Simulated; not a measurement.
# (HZn-mu-F)2 (Zn2H2F2): single points with varied inputs, part 2 of 2

Gaussian basis; the settings change from run to run.

**7. CAM-B3LYP/def2-TZVP**

This run has atoms shaken by 0.03 Å, D4 dispersion, the search for lower states set to off.

Input file in.yaml:

```yaml
crystal:
  periodic: [false, false, false]
  atoms:
    - {symbol: Zn, position_ang: [1.434777, 0.155717, 0.177354]}
    - {symbol: H, position_ang: [2.932581, 0.265158, 0.372261]}
    - {symbol: F, position_ang: [-0.106251, -0.679504, 1.055101]}
    - {symbol: Zn, position_ang: [-1.437726, -0.127650, -0.243588]}
    - {symbol: H, position_ang: [-2.910755, -0.215630, -0.394685]}
    - {symbol: F, position_ang: [0.047387, 0.664415, -1.008201]}
basis:
  gaussian: {orbitals: def2-TZVP}
hamiltonian: {xc: {name: CAM-B3LYP}, dispersion: d4}
scf: {lower_state_search: off}
```

Run with:

```bash
$ dft run in.yaml --threads 2 --pin off --events-out ev --progress --plain --max-ram 4352MiB
```

Log (excerpt; [...] marks lines left out):

```text
Functional definition: CAM-B3LYP
  name "CAM-B3LYP"
  cite "Yanai, Tew & Handy, Chem. Phys. Lett. 393, 51 (2004) doi:10.1016/j.cplett.2004.06.011"
  cite "Iikura, Tsuneda, Yanai & Hirao, J. Chem. Phys. 115, 3540 (2001) doi:10.1063/1.1383587"
  cite "Becke, Phys. Rev. A 38, 3098 (1988) doi:10.1103/PhysRevA.38.3098"
  cite "Lee, Yang & Parr, Phys. Rev. B 37, 785 (1988) doi:10.1103/PhysRevB.37.785"
  cite "Vosko, Wilk & Nusair, Can. J. Phys. 58, 1200 (1980) doi:10.1139/p80-159"
[...]
  # Exact exchange under (alpha + beta erf(omega r))/r, Becke's under what is left of 1/r.
[...]
1444 factors; their error is unknown
254 factors; integrals over basis functions are off by at most 3.0e-5 eV
[...]
mean field -102315.95013643 eV, -3760.0418152719 hartree, gradient 1.1e-6 eV, S^2 0.000000; 0 other end points of the search recorded, 0 dependent functions left out
reference -102315.95027334 eV, -3760.0418203033 hartree; 40, 40 occupied and 130, 130 virtual orbitals, 1444 factors
Total energy: -102316.04289169 eV, -3760.0452239650 hartree
Checks for a lower state left out: stability, starts, cluster_reference, orbital_swaps, neighbouring_geometries, increment
```

It took 3.3 s on 2 threads of Arm Neoverse V1, shared host.

**8. B97M-V/6-31G***

This run has atoms shaken by 0.08 Å, the search for lower states set to light.

Input file in.yaml:

```yaml
crystal:
  periodic: [false, false, false]
  atoms:
    - {symbol: Zn, position_ang: [1.539846, 0.248382, 0.088059]}
    - {symbol: H, position_ang: [2.882830, 0.309593, 0.334807]}
    - {symbol: F, position_ang: [-0.122896, -0.789634, 1.074778]}
    - {symbol: Zn, position_ang: [-1.388398, -0.134855, -0.128352]}
    - {symbol: H, position_ang: [-3.012989, -0.273263, -0.517471]}
    - {symbol: F, position_ang: [0.089847, 0.744039, -0.841228]}
basis:
  gaussian: {orbitals: "6-31G*"}
hamiltonian: {xc: {name: B97M-V}}
scf: {lower_state_search: light}
output: {forces: true}
```

Same command.

Log (excerpt; [...] marks lines left out):

```text
Functional definition: B97M-V
  name "B97M-V"
  cite "Mardirossian & Head-Gordon, J. Chem. Phys. 142, 074111 (2015) doi:10.1063/1.4907719"
  cite "Becke, J. Chem. Phys. 107, 8554 (1997) doi:10.1063/1.475007"
  cite "Vydrov & Van Voorhis, J. Chem. Phys. 133, 244103 (2010) doi:10.1063/1.3521275"
  # Of w^i u^j: cxij and so on, Table III.
[...]
  gx(w, u) = cx00 + cx01*u + cx02*u^2 + (cx10 + cx11*u)*w
  gss(w, u) = css00 + css02*u^2 + css10*w + (css32*w^3 + css42*w^4)*u^2
  gos(w, u) = cos00 + cos01*u + cos03*u^3 + cos10*w + cos32*w^3*u^2
[...]
      + integral(e_c_pw_mod_opposite_spin*gos(b97_w_opposite, b97_u_opposite)) + vv10(b, c)
1116 factors; their error is unknown
[...]
mean field -102268.76791034 eV, -3758.3079004445 hartree, gradient 4.1e-6 eV, S^2 0.000000; 0 other end points of the search recorded, 0 dependent functions left out
[...]
reference -102268.76799096 eV, -3758.3079034071 hartree; 40, 40 occupied and 66, 66 virtual orbitals, 1116 factors
Total energy: -102268.76799096 eV, -3758.3079034071 hartree
Atom 0 at     1.539846     0.248382     0.088059 Å, force    -3.185691    -0.877089     0.445055 eV/Å
Atom 1 at     2.882830     0.309593     0.334807 Å, force     2.805472     0.059195     0.571721 eV/Å
Atom 2 at    -0.122896    -0.789634     1.074778 Å, force     0.816689     0.646252    -0.695587 eV/Å
Atom 3 at    -1.388398    -0.134855    -0.128352 Å, force    -1.762085    -0.649329     0.240335 eV/Å
Atom 4 at    -3.012989    -0.273263    -0.517471 Å, force     1.399512     0.155769     0.301078 eV/Å
Atom 5 at     0.089847     0.744039    -0.841228 Å, force    -0.073897     0.665202    -0.862601 eV/Å
Dipole moment:     0.291466     0.153112    -0.110571 e Å
```

Wall time 11 s (2 threads of Arm Neoverse V1, shared host).

Largest force 3.334 eV/Å, dipole 1.67 D.

**9. wB97X-V/STO-3G**

Options: charge +1, multiplicity 2, a grid of angular degree 47, a point charge of 0.50 e beside it.

Input file in.yaml:

```yaml
crystal:
  periodic: [false, false, false]
  atoms:
    - {symbol: Zn, position_ang: [1.448280, 0.102752, 0.218775]}
    - {symbol: H, position_ang: [2.944080, 0.210906, 0.444135]}
    - {symbol: F, position_ang: [-0.105024, -0.700227, 1.025720]}
    - {symbol: Zn, position_ang: [-1.448557, -0.102048, -0.217800]}
    - {symbol: H, position_ang: [-2.944812, -0.205777, -0.441511]}
    - {symbol: F, position_ang: [0.106034, 0.694383, -1.029319]}
basis:
  gaussian: {orbitals: STO-3G, final_grid: {core_spheres: 20, valence_spheres: 16, degree: 47}, point_charges: [{charge: 0.50, position_ang: [6.319, -0.615, -0.941]}]}
total_charge: 1
magnetization: {spin_polarized: true, initial_magnetization: 1}
hamiltonian: {xc: {name: wB97X-V}}
scf: {omitted_lower_state_checks: [starts]}
```

The command is unchanged.

Log (excerpt; [...] marks lines left out):

```text
Functional definition: wB97X-V
  name "wB97X-V"
  cite "Mardirossian & Head-Gordon, Phys. Chem. Chem. Phys. 16, 9904 (2014) doi:10.1039/C3CP54374A"
  cite "Becke, J. Chem. Phys. 107, 8554 (1997) doi:10.1063/1.475007"
  cite "Vydrov & Van Voorhis, J. Chem. Phys. 133, 244103 (2010) doi:10.1063/1.3521275"
[...]
      + integral(e_c_pw_opposite_spin*poly(b97_u_opposite, cos0, cos1)) + vv10(b, c)
[...]
495 factors; integrals over basis functions are off by at most 3.9e-4 eV
150 factors; integrals over basis functions are off by at most 8.9e-7 eV
[...]
mean field -101084.45431581 eV, -3714.7851786019 hartree, gradient 8.3e-6 eV, S^2 2.067487; 0 other end points of the search recorded, 0 dependent functions left out
reference -101084.45431499 eV, -3714.7851785720 hartree; 40, 39 occupied and 8, 9 virtual orbitals, 495 factors
Total energy: -101084.45431499 eV, -3714.7851785720 hartree
Checks for a lower state left out: starts
```

Wall time 33 s (2 threads of Arm Neoverse V1, shared host).

⟨S²⟩ 2.067. The spin excess of 1.32 shows a contaminated determinant.

**10. wB97X/def2-SVPD**

Input file in.yaml:

```yaml
crystal:
  periodic: [false, false, false]
  atoms:
    - {symbol: Zn, position_ang: [1.448280, 0.102752, 0.218775]}
    - {symbol: H, position_ang: [2.944080, 0.210906, 0.444135]}
    - {symbol: F, position_ang: [-0.105024, -0.700227, 1.025720]}
    - {symbol: Zn, position_ang: [-1.448557, -0.102048, -0.217800]}
    - {symbol: H, position_ang: [-2.944812, -0.205777, -0.441511]}
    - {symbol: F, position_ang: [0.106034, 0.694383, -1.029319]}
basis:
  gaussian: {orbitals: def2-SVPD}
hamiltonian: {xc: {name: wB97X}}
output: {forces: true}
```

Launched as before.

Log (excerpt; [...] marks lines left out):

```text
Functional definition: wB97X
  name "wB97X"
  cite "Chai & Head-Gordon, J. Chem. Phys. 128, 084106 (2008) doi:10.1063/1.2834918"
  cite "Becke, J. Chem. Phys. 107, 8554 (1997) doi:10.1063/1.475007"
[...]
  # The coefficients of nought are those of the uniform gas.
[...]
      + exact_x_lr(omega)
[...]
      + integral(e_c_pw_opposite_spin*poly(b97_u_opposite, 1, cos1, cos2, cos3, cos4))
1234 factors; integrals over basis functions are off by at most 1.0e-3 eV
298 factors; integrals over basis functions are off by at most 1.9e-5 eV
[...]
mean field -102292.79868623 eV, -3759.1910151698 hartree, gradient 1.2e-5 eV, S^2 0.000000; 0 other end points of the search recorded, 0 dependent functions left out
[...]
reference -102292.79863686 eV, -3759.1910133555 hartree; 40, 40 occupied and 90, 90 virtual orbitals, 1234 factors
Total energy: -102292.79863686 eV, -3759.1910133555 hartree
Atom 0 at     1.448280     0.102752     0.218775 Å, force     0.313722     0.017903     0.042812 eV/Å
Atom 1 at     2.944080     0.210906     0.444135 Å, force     0.054646     0.004881     0.009841 eV/Å
Atom 2 at    -0.105024    -0.700227     1.025720 Å, force    -0.026355    -0.167683     0.254244 eV/Å
Atom 3 at    -1.448557    -0.102048    -0.217800 Å, force    -0.308743    -0.025480    -0.050473 eV/Å
Atom 4 at    -2.944812    -0.205777    -0.441511 Å, force    -0.056562    -0.002836    -0.007839 eV/Å
Atom 5 at     0.106034     0.694383    -1.029319 Å, force     0.023292     0.173214    -0.248585 eV/Å
Dipole moment:    -0.000462     0.001096     0.001304 e Å
```

Wall time 12 s (2 threads of Arm Neoverse V1, shared host).

Largest force 0.317 eV/Å, dipole 0.01 D.

**11. RPBE/cc-pVDZ**

This run has charge +1, multiplicity 2.

in.yaml, as its differences from that of step 10:

```diff
@@ -10,4 +10,5 @@
 basis:
-  gaussian: {orbitals: def2-SVPD}
-hamiltonian: {xc: {name: wB97X}}
-output: {forces: true}
+  gaussian: {orbitals: cc-pVDZ}
+total_charge: 1
+magnetization: {spin_polarized: true, initial_magnetization: 1}
+hamiltonian: {xc: {name: RPBE}}
```

Launched as before.

Log:

```text
Functional definition: RPBE
  name "RPBE"
  cite "Hammer, Hansen & Nørskov, Phys. Rev. B 59, 7413 (1999) doi:10.1103/PhysRevB.59.7413"
  cite "Perdew, Burke & Ernzerhof, Phys. Rev. Lett. 77, 3865 (1996) doi:10.1103/PhysRevLett.77.3865"
  parameter kappa = 0.804
  parameter beta = 0.06672455060314922
  exchange = rpbe_x(kappa = kappa, mu = beta*pi^2/3)
  correlation = pbe_c(beta = beta)
1372 factors; their error is unknown
mean field evaluation 1: about -102275.1723 eV, gradient 8.7e1 eV
mean field evaluation 2: about -101949.4656 eV, gradient 2.6e2 eV
mean field evaluation 4: about -102286.9949 eV, gradient 5.3e1 eV
mean field evaluation 8: about -102296.1624 eV, gradient 4.4e0 eV
mean field evaluation 16: about -102296.3252 eV, gradient 3.4e-3 eV
mean field evaluation 32: about -102295.7993 eV, gradient 1.8e-2 eV
mean field -102296.32515456 eV, -3759.3206104906 hartree, gradient 3.5e-5 eV, S^2 0.755830; 3 other end points of the search recorded, 0 dependent functions left out
reference -102296.32521623 eV, -3759.3206127568 hartree; 40, 39 occupied and 84, 85 virtual orbitals, 1372 factors
Total energy: -102296.32521623 eV, -3759.3206127568 hartree
```

Wall time 22 s (2 threads of Arm Neoverse V1, shared host).

⟨S²⟩ 0.756.

**12. LC-wPBE/def2-mTZVPP**

Set apart from the defaults: charge -1, multiplicity 2.

in.yaml, as its differences from that of step 11:

```diff
@@ -10,5 +10,6 @@
 basis:
-  gaussian: {orbitals: cc-pVDZ}
-total_charge: 1
+  gaussian: {orbitals: def2-mTZVPP}
+total_charge: -1
 magnetization: {spin_polarized: true, initial_magnetization: 1}
-hamiltonian: {xc: {name: RPBE}}
+hamiltonian: {xc: {name: LC-wPBE}}
+output: {forces: true}
```

Same command.

Log (excerpt; [...] marks lines left out):

```text
Functional definition: LC-wPBE
  name "LC-wPBE"
  cite "Vydrov & Scuseria, J. Chem. Phys. 125, 234109 (2006) doi:10.1063/1.2409292"
  cite "Heyd & Scuseria, J. Chem. Phys. 120, 7274 (2004) doi:10.1063/1.1668634"
  cite "Ernzerhof & Perdew, J. Chem. Phys. 109, 3313 (1998) doi:10.1063/1.476928"
  cite "Perdew, Burke & Ernzerhof, Phys. Rev. Lett. 77, 3865 (1996) doi:10.1103/PhysRevLett.77.3865"
  parent pbe
[...]
1176 factors; their error is unknown
303 factors; integrals over basis functions are off by at most 1.4e-5 eV
[...]
mean field -102293.66251001 eV, -3759.2227601081 hartree, gradient 2.9e-5 eV, S^2 0.756070; 2 other end points of the search recorded, 0 dependent functions left out
[...]
reference -102293.66251002 eV, -3759.2227601085 hartree; 41, 40 occupied and 83, 84 virtual orbitals, 1176 factors
Total energy: -102293.66251002 eV, -3759.2227601085 hartree
Atom 0 at     1.448280     0.102752     0.218775 Å, force    -0.227841    -0.000300    -0.024320 eV/Å
Atom 1 at     2.944080     0.210906     0.444135 Å, force     0.998080     0.066532     0.146930 eV/Å
Atom 2 at    -0.105024    -0.700227     1.025720 Å, force    -0.132267    -0.895095     1.295859 eV/Å
Atom 3 at    -1.448557    -0.102048    -0.217800 Å, force     0.225488     0.030490     0.043371 eV/Å
Atom 4 at    -2.944812    -0.205777    -0.441511 Å, force    -0.998461    -0.074067    -0.153106 eV/Å
Atom 5 at     0.106034     0.694383    -1.029319 Å, force     0.135002     0.872439    -1.308734 eV/Å
Dipole moment:     0.000455    -0.002809    -0.001651 e Å
```

Run time: 7.5 s. Hardware: 2 threads of Arm Neoverse V1, shared host.

Largest force 1.580 eV/Å, ⟨S²⟩ 0.756.

**13. The runs in one table**

```
               level  charge  multiplicity               geometry  functions  energy (eV)     time
 CAM-B3LYP/def2-SVPD       0             1                relaxed        130  -102296.455    4.9 s
CAM-B3LYP/def2-mTZVP       0             1                relaxed        110  -102315.765    4.1 s
   wB97X-V/def2-TZVP       1             2                relaxed        170  -102288.351     68 s
   wB97X/aug-cc-pVDZ      -1             2                 shaken        182  -102312.333  2.3 min
        wB97X/6-31G*       0             1                 shaken        106  -102291.272      9 s
 CAM-B3LYP/def2-TZVP       0             1                 shaken        170  -102316.043    3.3 s
       B97M-V/6-31G*       0             1                 shaken        106  -102268.768     11 s
      wB97X-V/STO-3G       1             2  relaxed, point charge         48  -101084.454     33 s
     wB97X/def2-SVPD       0             1                relaxed        130  -102292.799     12 s
        RPBE/cc-pVDZ       1             2                relaxed        124  -102296.325     22 s
 LC-wPBE/def2-mTZVPP      -1             2                relaxed        124  -102293.663    7.5 s
```

**14. Outcome**

What follows sums up all 2 parts.

| quantity | value |
| --- | --- |
| runs | 11 |
| quickest | CAM-B3LYP/def2-TZVP, 3.3 s |
| slowest | wB97X/aug-cc-pVDZ, 2.3 min |
| spread of total energies, same state and geometry | 23.0 eV |
| dipole, same state and geometry | 0.01 to 0.01 D |

wB97X/aug-cc-pVDZ took 41 times as long as CAM-B3LYP/def2-TZVP. The jobs differ in tasks and options as well as level. The totals spread over 23 eV; they can't be compared across methods or bases. At the r2SCAN-D4/def2-SVP geometry and in the same state, runs without warnings or point charges leave forces up to 0.32 eV/Å (wB97X/def2-SVPD), against 5.2 eV/Å where the atoms were moved.
